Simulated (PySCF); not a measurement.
**SVWN5/STO-3G run of SnF2 (SMILES [F][Sn][F])**

Aim: the energy change on altering one bond length of SnF2 at SVWN5/STO-3G, from 2 runs. Input form: a Python script.

The calculation is run with PySCF 2.14.0.

7 further runs of the same task are left out: 7 set aside as unsound or not needed.

**1. Starting point**

The species is SnF2 (3 atoms), meant as a singlet with charge 0. SMILES: `[F][Sn][F]`. Geometry: a GFN2-xTB relaxation, a rough one for these elements and not checked as a minimum.

Bond lengths: Sn1–F2 2.077 Å, Sn1–F3 2.076 Å. Angles: F2–Sn1–F3 102.6°.

**2. The energy at SVWN5/STO-3G**

Input file mol.xyz:

```xyz
3

Sn     0.005290    -0.007560    -0.865150
F      1.618310    -0.021230     0.443060
F     -1.623610     0.028790     0.422090
```

Input file calc.py:

```python
from pyscf import gto, dft

system = gto.Mole()
system.atom = 'mol.xyz'
system.max_memory = 1860
system.verbose = 4
system.charge = 0
system.basis = 'sto-3g'
system.build()

mf = dft.RKS(system, xc='svwn')
mf.grids.level = 5
mf.conv_tol = 1e-10
mf.kernel()
if not mf.converged:
    mf = mf.newton().run(mf.mo_coeff, mf.mo_occ)

energy = mf.e_tot
print(f'total energy: {energy:.8f} hartree')
```

Started as:

```bash
$ OMP_NUM_THREADS=1 python calc.py
```

The program printed:

```text
PySCF version 2.14.0

[INPUT] num. atoms = 3
[INPUT] num. electrons = 68
[INPUT] charge = 0
[INPUT] spin (= nelec alpha-beta = 2S) = 0
[INPUT] symmetry False subgroup None
[INPUT] Mole.unit = angstrom
[INPUT] Symbol           X                Y                Z      unit          X                Y                Z       unit  Magmom
[INPUT]  1 Sn     0.005290000000  -0.007560000000  -0.865150000000 AA    0.009996651199  -0.014286329502  -1.634896556667 Bohr   0.0
[INPUT]  2 F      1.618310000000  -0.021230000000   0.443060000000 AA    3.058162684645  -0.040118885625   0.837262056750 Bohr   0.0
[INPUT]  3 F     -1.623610000000   0.028790000000   0.422090000000 AA   -3.068178233105   0.054405215126   0.797634499918 Bohr   0.0

nuclear repulsion = 242.558609252365
number of shells = 17
number of NR pGTOs = 111
number of NR cGTOs = 37
basis = sto-3g
ecp = {}

******** <class 'pyscf.dft.rks.RKS'> ********
method = RKS
initial guess = minao
damping factor = 0
level_shift factor = 0
DIIS = <class 'pyscf.scf.diis.CDIIS'>
diis_start_cycle = 1
diis_space = 8
diis_damp = 0
SCF conv_tol = 1e-10
SCF conv_tol_grad = None
SCF max_cycles = 50
direct_scf = True
direct_scf_tol = 1e-13
XC library pyscf.dft.libxc version 7.0.0
    S. Lehtola, C. Steigemann, M. J.T. Oliveira, and M. A.L. Marques.,  SoftwareX 7, 1–5 (2018)
XC functionals = svwn
    P. A. M. Dirac.,  Math. Proc. Cambridge Philos. Soc. 26, 376 (1930)
    F. Bloch.,  Z. Phys. 57, 545 (1929)
    S. H. Vosko, L. Wilk, and M. Nusair.,  Can. J. Phys. 58, 1200 (1980)
radial grids:
    Treutler-Ahlrichs [JCP 102, 346 (1995); DOI:10.1063/1.469408] (M4) radial grids

becke partition: Becke, JCP 88, 2547 (1988); DOI:10.1063/1.454033
pruning grids: <function nwchem_prune>
grids dens level: 5
symmetrized grids: False
atomic radii adjust function: <function treutler_atomic_radii_adjust>
small_rho_cutoff = 0
Set gradient conv threshold to 1e-05
Initial guess from minao.
tot grids = 134760
init E= -6138.64906163857
  HOMO = -0.576767368102532  LUMO = -0.457263285333284  gap/eV = 3.25187
cycle= 1 E= -6155.00211642378  delta_E= -16.4  |g|= 0.316  |ddm|= 2.19
  HOMO = 0.019412946875882  LUMO = 0.0526189549991483  gap/eV = 0.90358
cycle= 2 E= -6154.40391393894  delta_E= 0.598  |g|= 1.22  |ddm|= 2.21
  HOMO = -0.0651834480305508  LUMO = 0.0208613649288854  gap/eV = 2.34140
cycle= 3 E= -6155.04301102941  delta_E= -0.639  |g|= 0.021  |ddm|= 1.84
  HOMO = -0.0673237085268778  LUMO = 0.0176509525951589  gap/eV = 2.31228
cycle= 4 E= -6155.04314748049  delta_E= -0.000136  |g|= 0.0123  |ddm|= 0.0613
  HOMO = -0.0674985323107243  LUMO = 0.017472677563879  gap/eV = 2.31218
cycle= 5 E= -6155.04313254233  delta_E= 1.49e-05  |g|= 0.0139  |ddm|= 0.0355
  HOMO = -0.0677280448968631  LUMO = 0.0172691986014332  gap/eV = 2.31289
cycle= 6 E= -6155.04321308324  delta_E= -8.05e-05  |g|= 0.000975  |ddm|= 0.0214
  HOMO = -0.0677844572607599  LUMO = 0.0172803354745078  gap/eV = 2.31473
cycle= 7 E= -6155.04321353693  delta_E= -4.54e-07  |g|= 2.05e-05  |ddm|= 0.0017
  HOMO = -0.0677823339908936  LUMO = 0.0172840112039392  gap/eV = 2.31477
cycle= 8 E= -6155.04321353724  delta_E= -3.12e-10  |g|= 1.05e-05  |ddm|= 9.32e-05
  HOMO = -0.0677817483859914  LUMO = 0.017283892535152  gap/eV = 2.31475
cycle= 9 E= -6155.0432135373  delta_E= -5.82e-11  |g|= 3.59e-07  |ddm|= 2.25e-05
  HOMO = -0.067781857050887  LUMO = 0.0172838921942499  gap/eV = 2.31476
Extra cycle  E= -6155.04321353728  delta_E= 2e-11  |g|= 1.33e-06  |ddm|= 2.82e-06
converged SCF energy = -6155.04321353728
total energy: -6155.04321354 hartree
```

Wall time 2.5 s (1 thread of Arm Neoverse V1, shared host); peak memory 0.16 GiB.

**3. The distorted shape**

Input file input.py:

```python
from pyscf import gto, dft

mol = gto.M(
    atom=[
    ('Sn', (-0.317347, -0.004826, -1.126819)),
    ('F', (1.618310, -0.021230, 0.443060)),
    ('F', (-1.946247, 0.031524, 0.160421)),
],
    verbose=3,
    basis='sto-3g',
    max_memory=1860,
)

mf = dft.RKS(mol, xc='svwn')
mf.conv_tol = 1e-10
mf.grids.level = 5
mf.kernel()
if not mf.converged:
    mf = mf.newton().run(mf.mo_coeff, mf.mo_occ)

etot = mf.e_tot
print('E(%s) = %.9f' % ('SVWN5', etot))
```

Started as:

```bash
$ OMP_NUM_THREADS=1 python input.py
```

The program printed:

```text
converged SCF energy = -6154.97578600027
E(SVWN5) = -6154.975786000
```

Wall time 2.8 s (1 thread of Arm Neoverse V1, shared host); peak memory 0.16 GiB.

**4. Results**

Level: SVWN5/STO-3G.

| quantity | value |
| --- | --- |
| first shape: total energy | -6155.04321 Eh |
| first shape: dipole moment | 0.10 D |
| first shape: HOMO energy | -1.84 eV |
| first shape: LUMO energy | 0.47 eV |
| first shape: HOMO–LUMO gap | 2.31 eV |
| distorted shape: total energy | -6154.97579 Eh |
| distorted shape: dipole moment | 0.97 D |
| distorted shape: HOMO energy | -1.02 eV |
| distorted shape: LUMO energy | 0.07 eV |
| distorted shape: HOMO–LUMO gap | 1.08 eV |
| energy change with the Sn1–F2 bond stretched from 2.077 to 2.492 Å | 1.835 eV |

What this shows: With the Sn1–F2 bond stretched from 2.077 to 2.492 Å the energy rises by 1.83 eV (177 kJ/mol). The first shape isn't relaxed at this level, so the change isn't measured from a minimum. The minimal basis adds a large error of its own. Relativity is left out (first shape) although the molecule holds a heavy atom. Mulliken charges (distorted shape) run from -0.15 on F2 to +0.27 on Sn1; they depend strongly on the basis. Relativity is left out (distorted shape) although the molecule holds a heavy atom.
